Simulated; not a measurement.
# CdTe: the cost of one run

Computed with an electronic-structure code (DFT PBE+D3(BJ), scalar-relativistic, plane waves, PAW, unless a step's input says otherwise).

3 further runs of the same task are left out: 1 that didn't finish, 2 set aside as unsound or not needed.

## 1. The structure to begin with

It takes space group P3_221 (No. 154, trigonal). The conventional cell has a = 3.663 Å, b = 3.663 Å, c = 8.842 Å, α = 90.00°, β = 90.00°, γ = 120.00°. Around Hg (site symmetry 2) lie 2 O at 2.04 Å. O (site symmetry 2) has 2 Hg at 2.04 Å as nearest neighbours.

Coordinates:

```cif
data_structure
_symmetry_space_group_name_H-M 'P3_221'
_symmetry_Int_Tables_number 154
_cell_length_a 3.6631
_cell_length_b 3.6631
_cell_length_c 8.8416
_cell_angle_alpha 90.000
_cell_angle_beta 90.000
_cell_angle_gamma 120.000
_cell_volume 102.75
loop_
_atom_site_label
_atom_site_type_symbol
_atom_site_symmetry_multiplicity
_atom_site_Wyckoff_symbol
_atom_site_fract_x
_atom_site_fract_y
_atom_site_fract_z
_atom_site_occupancy
Hg1 Hg 3 a 0.76864 0.76864 0.00000 1
O1 O 3 b 0.44655 0.44655 0.50000 1
```

It goes back to an entry of the Materials Project, which need not be the stable form.

This cell was relaxed beforehand with the same method: volume 17.12 Å³/atom, gap on the mesh 1.42 eV.

## 2. Swap Hg → Cd, O → Te

CdTe starts from the relaxed positions of HgO, with all lengths scaled by 1.263, a guess from tabulated radii.

## 3. A first look at the start (CdTe)

Input file input.yaml:

```yaml
crystal:
  lattice:
    - [4.6259514142, 0.0, 0.0]
    - [-2.3129757071, 4.0061914413, 0.0]
    - [0.0, 0.0, 11.165524716]
  atoms:
    - { symbol: Cd, position: [0.7686386684, 0.7686386684, 0.0] }
    - { symbol: Cd, position: [0.2313613316, 0.0, 0.6666666667] }
    - { symbol: Cd, position: [0.0, 0.2313613316, 0.3333333333] }
    - { symbol: Te, position: [0.4465535631, 0.4465535631, 0.5] }
    - { symbol: Te, position: [0.5534464369, 0.0, 0.1666666667] }
    - { symbol: Te, position: [0.0, 0.5534464369, 0.8333333333] }
basis:
  ecutwfc: 420
kpoints:
  mp_grid: { grid: [6, 6, 2] }
hamiltonian:
  xc: pbe
  dispersion: d3bj
scf:
  occupations: { method: gaussian, width: 0.1 }
output:
  forces: true
  stress: true
  eigenvalues: true
```

Command:

```sh
$ dft run input.yaml --threads 1 --pin off --max-ram 2560MiB --backend cpu --events-out ev --progress --plain --runs-dir out
```

**Question.** How long does this run take on 1 thread of Arm Neoverse V1, shared host, and how much memory does it need?

About 14 s, with a peak of 0.45 GiB.
